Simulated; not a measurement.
# C8H18O: one molecule under many settings, part 2 of 2

Gaussian basis; the settings change from run to run. The steps go on from the part before.

### Step 7. PBE0-DH/aug-cc-pVDZ

Set apart from the defaults: a grid of angular degree 23, the search for lower states set to off.

in.yaml reads:

```yaml
crystal:
  periodic: [false, false, false]
  atoms:
    - {symbol: C, position_ang: [1.928321, 1.019473, -2.049874]}
    - {symbol: C, position_ang: [1.658789, 1.605487, -0.676508]}
    - {symbol: C, position_ang: [0.303553, 1.219538, -0.113434]}
    - {symbol: C, position_ang: [0.012113, 1.920706, 1.200865]}
    - {symbol: O, position_ang: [0.300046, -0.185692, 0.059254]}
    - {symbol: C, position_ang: [-0.969634, -0.807328, -0.018132]}
    - {symbol: C, position_ang: [-1.333300, -1.103085, -1.461818]}
    - {symbol: C, position_ang: [-0.911139, -2.068183, 0.824184]}
    - {symbol: C, position_ang: [-0.673015, -1.796324, 2.297814]}
    - {symbol: H, position_ang: [1.191404, 1.369098, -2.779104]}
    - {symbol: H, position_ang: [1.878791, -0.070069, -2.020131]}
    - {symbol: H, position_ang: [2.916947, 1.305177, -2.415699]}
    - {symbol: H, position_ang: [2.424218, 1.272199, 0.033109]}
    - {symbol: H, position_ang: [1.718407, 2.698210, -0.711684]}
    - {symbol: H, position_ang: [-0.468325, 1.497049, -0.848462]}
    - {symbol: H, position_ang: [-0.944241, 1.599539, 1.619118]}
    - {symbol: H, position_ang: [0.794731, 1.692582, 1.928598]}
    - {symbol: H, position_ang: [-0.028641, 3.004006, 1.062797]}
    - {symbol: H, position_ang: [-1.729105, -0.137128, 0.414430]}
    - {symbol: H, position_ang: [-2.331140, -1.543630, -1.528881]}
    - {symbol: H, position_ang: [-0.614477, -1.804163, -1.892993]}
    - {symbol: H, position_ang: [-1.326281, -0.194407, -2.067584]}
    - {symbol: H, position_ang: [-1.847802, -2.618130, 0.686142]}
    - {symbol: H, position_ang: [-0.112801, -2.702670, 0.423434]}
    - {symbol: H, position_ang: [0.263470, -1.255692, 2.443246]}
    - {symbol: H, position_ang: [-1.479434, -1.190818, 2.722211]}
    - {symbol: H, position_ang: [-0.621485, -2.725744, 2.869092]}
basis:
  gaussian: {orbitals: aug-cc-pVDZ, final_grid: {core_spheres: 8, valence_spheres: 7, degree: 23}}
hamiltonian: {xc: {name: PBE0-DH}}
scf: {lower_state_search: off}
output: {forces: true}
```

Launch:

```console
> dft run in.yaml --threads 4 --pin off --events-out ev --progress --plain --max-ram 41984MiB --backend cuda --devices 0, --max-vram 37GiB
```

The log of the run, cut to the lines that bear on the results:

```text
Functional definition: PBE0-DH
  name "PBE0-DH"
  cite "Brémond & Adamo, J. Chem. Phys. 135, 024106 (2011) doi:10.1063/1.3604569"
  cite "Perdew, Burke & Ernzerhof, Phys. Rev. Lett. 77, 3865 (1996) doi:10.1103/PhysRevLett.77.3865"
[...]
3628 factors; integrals over basis functions are off by at most 6.9e-4 eV
[...]
mean field -10619.71131516 eV, -390.2671925332 hartree, gradient 5.6e-6 eV, S^2 0.000000; 0 other end points of the search recorded, 0 dependent functions left out
9 core orbitals not correlated: weight in the atoms' cores, before any rotation towards them, 1.000 or more for the frozen orbitals, at most 0.000 for the correlated occupied ones
reference -10619.71136890 eV, -390.2671945083 hartree; 28, 28 occupied and 332, 332 virtual orbitals, 3628 factors
second order -47.15761884 eV of doubles, -0.00000000 eV of singles
[...]
Atom 18 at    -1.729105    -0.137128     0.414430 Å, force    -0.034410     0.052125     0.021708 eV/Å
Atom 19 at    -2.331140    -1.543630    -1.528881 Å, force    -0.093971    -0.036437     0.006754 eV/Å
Atom 20 at    -0.614477    -1.804163    -1.892993 Å, force     0.066247    -0.068367    -0.031463 eV/Å
Atom 21 at    -1.326281    -0.194407    -2.067584 Å, force    -0.003906     0.086532    -0.043899 eV/Å
Atom 22 at    -1.847802    -2.618130     0.686142 Å, force    -0.084823    -0.031881    -0.010177 eV/Å
Atom 23 at    -0.112801    -2.702670     0.423434 Å, force     0.066151    -0.047656    -0.021319 eV/Å
Atom 24 at     0.263470    -1.255692     2.443246 Å, force     0.103623     0.045263     0.006644 eV/Å
Atom 25 at    -1.479434    -1.190818     2.722211 Å, force    -0.085438     0.047688     0.034609 eV/Å
Atom 26 at    -0.621485    -2.725744     2.869092 Å, force     0.001666    -0.091073     0.042110 eV/Å
Dipole moment:    -0.188426     0.116610    -0.037214 e Å
Checks for a lower state left out: starts, cluster_reference, orbital_swaps, neighbouring_geometries, increment
```

It took 5.5 s on 1 × H100 (card shared with other runs) with 4 threads of AMD EPYC 7R13, shared host; peak host memory 3.2 GiB.

Largest force 0.113 eV/Å, dipole 1.08 D.

### Step 8. CAM-B3LYP/def2-TZVP

Set apart from the defaults: charge +1, multiplicity 2, D3(BJ) dispersion, the search for lower states set to full.

Changes to in.yaml since step 7:

```diff
@@ -31,5 +31,6 @@
 basis:
-  gaussian: {orbitals: aug-cc-pVDZ, final_grid: {core_spheres: 8, valence_spheres: 7, degree: 23}}
-hamiltonian: {xc: {name: PBE0-DH}}
-scf: {lower_state_search: off}
-output: {forces: true}
+  gaussian: {orbitals: def2-TZVP}
+total_charge: 1
+magnetization: {spin_polarized: true, initial_magnetization: 1}
+hamiltonian: {xc: {name: CAM-B3LYP}, dispersion: d3bj}
+scf: {lower_state_search: full}
```

Same command.

The log of the run, cut to the lines that bear on the results:

```text
Functional definition: CAM-B3LYP
  name "CAM-B3LYP"
  cite "Yanai, Tew & Handy, Chem. Phys. Lett. 393, 51 (2004) doi:10.1016/j.cplett.2004.06.011"
  cite "Iikura, Tsuneda, Yanai & Hirao, J. Chem. Phys. 115, 3540 (2001) doi:10.1063/1.1383587"
  cite "Becke, Phys. Rev. A 38, 3098 (1988) doi:10.1103/PhysRevA.38.3098"
  cite "Lee, Yang & Parr, Phys. Rev. B 37, 785 (1988) doi:10.1103/PhysRevB.37.785"
  cite "Vosko, Wilk & Nusair, Can. J. Phys. 58, 1200 (1980) doi:10.1139/p80-159"
[...]
  # Exact exchange under (alpha + beta erf(omega r))/r, Becke's under what is left of 1/r.
[...]
2383 factors; their error is unknown
720 factors; integrals over basis functions are off by at most 1.2e-5 eV
[...]
mean field -10626.40516551 eV, -390.5131869965 hartree, gradient 3.8e-5 eV, S^2 0.754743; 5 other end points of the search recorded, 0 dependent functions left out
reference -10626.40533877 eV, -390.5131933637 hartree; 37, 36 occupied and 350, 351 virtual orbitals, 2383 factors
Total energy: -10626.90340870 eV, -390.5314970960 hartree
```

Wall time 9 s (1 × H100 (card shared with other runs) with 4 threads of AMD EPYC 7R13, shared host).

⟨S²⟩ 0.755.

### Step 9. CCSD/cc-pVTZ

Set apart from the defaults: correlated electrons set to outside_noble_gas, 4 DIIS vectors.

Changes to in.yaml since step 8:

```diff
@@ -31,6 +31,4 @@
 basis:
-  gaussian: {orbitals: def2-TZVP}
-total_charge: 1
-magnetization: {spin_polarized: true, initial_magnetization: 1}
-hamiltonian: {xc: {name: CAM-B3LYP}, dispersion: d3bj}
-scf: {lower_state_search: full}
+  gaussian: {orbitals: cc-pVTZ}
+hamiltonian: {xc: {name: HF}}
+correlation: {method: ccsd, electrons: outside_noble_gas, diis_vectors: 4}
```

Launched as before.

The log of the run, cut to the lines that bear on the results:

```text
Functional definition: HF
  name "HF"
  cite "Fock, Z. Phys. 61, 126 (1930) doi:10.1007/BF01340294"
  parent pbe
[...]
2939 factors; integrals over basis functions are off by at most 1.1e-3 eV
[...]
mean field -10569.60987503 eV, -388.4259985686 hartree, gradient 8.9e-6 eV, S^2 0.000000; 0 other end points of the search recorded, 0 dependent functions left out
9 core orbitals not correlated: weight in the atoms' cores, before any rotation towards them, 1.000 or more for the frozen orbitals, at most 0.000 for the correlated occupied ones
reference -10569.60987503 eV, -388.4259985686 hartree; 28, 28 occupied and 485, 485 virtual orbitals, 2939 factors
second order -44.93932552 eV of doubles, -0.00000000 eV of singles
cycle   1  -46.10732074 eV  change    -1.2e0 eV  update   1.3e-1
[...]
cycle   9  -47.34980111 eV  change   -2.0e-5 eV  update   2.8e-5
Total energy: -10616.95967615 eV, -390.1660716646 hartree
```

Run time: 24 s. Hardware: 1 × H100 (card shared with other runs) with 4 threads of AMD EPYC 7R13, shared host.

T1 0.010.

### Step 10. wB97X/def2-TZVPP

Options: a grid of angular degree 23, relativity set to scalar.

Changes to in.yaml since step 9:

```diff
@@ -31,4 +31,3 @@
 basis:
-  gaussian: {orbitals: cc-pVTZ}
-hamiltonian: {xc: {name: HF}}
-correlation: {method: ccsd, electrons: outside_noble_gas, diis_vectors: 4}
+  gaussian: {orbitals: def2-TZVPP, final_grid: {core_spheres: 8, valence_spheres: 7, degree: 23}}
+hamiltonian: {xc: {name: wB97X}, pseudopotentials: {relativity: scalar}}
```

Launched as before.

The log of the run, cut to the lines that bear on the results:

```text
Functional definition: wB97X
  name "wB97X"
  cite "Chai & Head-Gordon, J. Chem. Phys. 128, 084106 (2008) doi:10.1063/1.2834918"
  cite "Becke, J. Chem. Phys. 107, 8554 (1997) doi:10.1063/1.475007"
[...]
  # The coefficients of nought are those of the uniform gas.
[...]
      + exact_x_lr(omega)
[...]
      + integral(e_c_pw_opposite_spin*poly(b97_u_opposite, 1, cos1, cos2, cos3, cos4))
2653 factors; their error is unknown
717 factors; integrals over basis functions are off by at most 7.4e-6 eV
[...]
mean field -10643.41119368 eV, -391.1381470044 hartree, gradient 5.2e-5 eV, S^2 0.000000; 0 other end points of the search recorded, 0 dependent functions left out
reference -10643.41115760 eV, -391.1381456786 hartree; 37, 37 occupied and 494, 494 virtual orbitals, 2653 factors
Total energy: -10643.41115760 eV, -391.1381456786 hartree
Relativity: scalar
```

Run time: 4.9 s. Hardware: 1 × H100 (card shared with other runs) with 4 threads of AMD EPYC 7R13, shared host.

### Step 11. The runs in one table

```tsv
level	charge	multiplicity	geometry	functions	energy (eV)	time
PBE-QIDH/6-31G*	0	1	relaxed	171	-10619.283	7 s
HSE06/def2-TZVP	-1	2	relaxed	387	-10625.503	13 s
LC-wPBE/def2-mTZVPP	0	1	relaxed	266	-10634.575	7.5 s
CAM-B3LYP/cc-pVDZ	0	1	shaken, point charge	216	-10631.665	18 s
B97M-V/def2-TZVPP	0	1	shaken, point charge	531	-10640.655	3.4 s
PBE0-DH/aug-cc-pVDZ	0	1	relaxed	369	-10625.606	5.5 s
CAM-B3LYP/def2-TZVP	1	2	relaxed	387	-10626.903	9 s
CCSD/cc-pVTZ	0	1	relaxed	522	-10616.960	24 s
wB97X/def2-TZVPP	0	1	relaxed	531	-10643.411	4.9 s
```

### Step 12. Summary of results

This closing draws on all 2 parts.

```
                                         quantity                     value
                                             runs                         9
                                         quickest  B97M-V/def2-TZVPP, 3.4 s
                                          slowest        CCSD/cc-pVTZ, 24 s
spread of total energies, same state and geometry                   26.5 eV
```

Run time spans a factor of 7, from B97M-V/def2-TZVPP to CCSD/cc-pVTZ. The jobs differ in tasks and options as well as level. The totals spread over 26 eV; they can't be compared across methods or bases. At the PBE0-D4/def2-TZVP geometry and in the same state, runs without warnings or point charges leave forces up to 0.11 eV/Å (PBE0-DH/aug-cc-pVDZ).
